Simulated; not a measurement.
# HfHO (sextet): one geometry, many settings at a displaced geometry (v1)

What do other methods and options give for HfHO (sextet) at this geometry, and how long do they take?

Method: the settings change from run to run; program: unnamed code, Gaussian basis.

27 further runs of the same task are left out: 12 for a known fault of the program, 2 that didn't finish, 13 set aside as unsound or not needed. Runs told in other sessions of the task aren't counted.

## Step 1: The system

The geometry is a PBE0/def2-TZVP stationary point (not a proven minimum) with its atoms shifted at random (size 0.040 Å). No spin-orbit coupling is included. Elements past krypton take def2 core potentials.

3 atoms, charge 0, spin multiplicity 6.

Atoms are counted from 1 here; the program's logs count them from 0.

Bond lengths: Hf1–O2 2.652 Å, O2–H3 1.044 Å. Angles: Hf1–O2–H3 81.9°.

## Step 2: HF (UHF)/def2-SVP

File in.yaml:

```yaml
crystal:
  periodic: [false, false, false]
  atoms:
    - {symbol: Hf, position_ang: [-0.015433, -0.266752, 1.733246]}
    - {symbol: O, position_ang: [-0.016266, -0.385763, -0.916530]}
    - {symbol: H, position_ang: [0.031698, 0.652515, -0.816716]}
basis:
  gaussian: {orbitals: def2-SVP}
magnetization: {spin_polarized: true, initial_magnetization: 5}
hamiltonian: {xc: hf}
accuracy: high
scf: {lower_state_search: off}
output: {orbitals: {seedname: orbitals}}
```

The run is started by

```
> dft run in.yaml --threads 1 --pin off --events-out ev --progress --plain --max-ram 2393MiB
```

What it wrote:

```text
Functional definition: HF
  name "HF"
  cite "Fock, Z. Phys. 61, 126 (1930) doi:10.1007/BF01340294"
  parent pbe
  exchange = exact_x
  correlation = 0
these checks for a lower state are left out or cut short: stability, starts, cluster_reference, orbital_swaps, neighbouring_geometries, increment
1035 factors; integrals over basis functions are off by at most 3.3e-9 eV
mean field evaluation 1: about -3333.5353 eV, gradient 1.1e1 eV
mean field evaluation 2: about -3333.6484 eV, gradient 1.1e1 eV
mean field evaluation 4: about -3336.3919 eV, gradient 3.7e0 eV
mean field evaluation 8: about -3337.1053 eV, gradient 7.7e-1 eV
mean field evaluation 16: about -3337.3166 eV, gradient 3.3e-1 eV
mean field evaluation 32: about -3337.4061 eV, gradient 6.8e-2 eV
mean field -3337.41101229 eV, -122.6475925234 hartree, gradient 2.6e-8 eV, S^2 8.762598; 0 other end points of the search recorded, 0 dependent functions left out
reference -3337.41101229 eV, -122.6475925234 hartree; 13, 8 occupied and 38, 43 virtual orbitals, 1035 factors
Total energy: -3337.41101229 eV, -122.6475925234 hartree
Checks for a lower state left out: stability, starts, cluster_reference, orbital_swaps, neighbouring_geometries, increment
```

Run time: 1.6 s. Hardware: 1 thread of Intel Xeon at 2.60GHz, shared host.

From the report: ⟨S²⟩ of the determinant 8.763 (pure sextet: 8.75).

## Step 3: HF (UHF)/def2-SVP

in.yaml: that of step 2 with these lines changed.

```diff
@@ -10,4 +10,3 @@
 hamiltonian: {xc: hf}
-accuracy: high
-scf: {lower_state_search: off}
+scf: {lower_state_search: full}
 output: {orbitals: {seedname: orbitals}}
```

Same command.

What it wrote, cut to the lines that bear on the results:

```text
Functional definition: HF
  name "HF"
  cite "Fock, Z. Phys. 61, 126 (1930) doi:10.1007/BF01340294"
  parent pbe
[...]
504 factors; integrals over basis functions are off by at most 1.7e-3 eV
[...]
mean field -3337.41090812 eV, -122.6475886951 hartree, gradient 5.8e-6 eV, S^2 8.762598; 23 other end points of the search recorded, 0 dependent functions left out
reference -3337.41090812 eV, -122.6475886951 hartree; 13, 8 occupied and 38, 43 virtual orbitals, 504 factors
Total energy: -3337.41090812 eV, -122.6475886951 hartree
```

Wall time 10 s (1 thread of Intel Xeon at 2.60GHz, shared host).

From the report: ⟨S²⟩ of the determinant 8.763 (pure sextet: 8.75).

## Step 4: CISD/def2-SVP

File in.yaml:

```yaml
crystal:
  periodic: [false, false, false]
  atoms:
    - {symbol: Hf, position_ang: [-0.015433, -0.266752, 1.733246]}
    - {symbol: O, position_ang: [-0.016266, -0.385763, -0.916530]}
    - {symbol: H, position_ang: [0.031698, 0.652515, -0.816716]}
basis:
  gaussian: {orbitals: def2-SVP}
magnetization: {spin_polarized: false, initial_magnetization: 5}
hamiltonian: {pseudopotentials: {relativity: none}}
correlation: {active_space: {ras: {orbitals: [7, 5, 38], electrons: 19, max_holes: 2, max_particles: 2}, fixed_orbitals: true}}
accuracy: high
scf: {lower_state_search: off}
output: {forces: true}
```

Same command.

What it wrote, cut to the lines that bear on the results:

```text
Functional definition: HF
  name "HF"
  cite "Fock, Z. Phys. 61, 126 (1930) doi:10.1007/BF01340294"
  parent pbe
[...]
1035 factors; integrals over basis functions are off by at most 3.3e-9 eV
[...]
mean field -3337.17930074 eV, -122.6390772810 hartree, gradient 2.3e-8 eV, S^2 8.750000; 0 other end points of the search recorded, 0 dependent functions left out
reference -3337.17930074 eV, -122.6390772810 hartree; 13, 8 occupied and 38, 43 virtual orbitals, 1035 factors
state -3345.18397319 eV, -122.9332435677 hartree
[...]
Total energy: -3345.18397319 eV, -122.9332435677 hartree
Atom 0 at    -0.015433    -0.266752     1.733246 Å, force    -0.002354    -0.048023     0.071990 eV/Å
Atom 1 at    -0.016266    -0.385763    -0.916530 Å, force     0.119538     2.589709     0.303163 eV/Å
Atom 2 at     0.031698     0.652515    -0.816716 Å, force    -0.117184    -2.541686    -0.375153 eV/Å
Dipole moment:     0.003635     0.067624    -0.282328 e Å
Checks for a lower state left out: starts, cluster_reference, orbital_swaps, neighbouring_geometries, increment
```

It took 5.6 min on 1 thread of Intel Xeon at 2.60GHz, shared host; peak memory 0.57 GiB.

From the report: 1,799,334 determinants.

## Step 5: All runs side by side

```
            level  correlated  functions  energy (eV)     time
HF (UHF)/def2-SVP                     51   -3337.4110    1.6 s
HF (UHF)/def2-SVP                     51   -3337.4109     10 s
    CISD/def2-SVP     valence         51   -3345.1840  5.6 min
```

## Step 6: Results

| quantity | value |
| --- | --- |
| runs | 3 |
| quickest | HF (UHF)/def2-SVP, 1.6 s |
| slowest | CISD/def2-SVP, 5.6 min |

In words: Total energies in different bases, with other cores or another treatment of relativity can't be set against each other. CISD/def2-SVP took 214 times as long as HF (UHF)/def2-SVP; the jobs differ in more than the method.
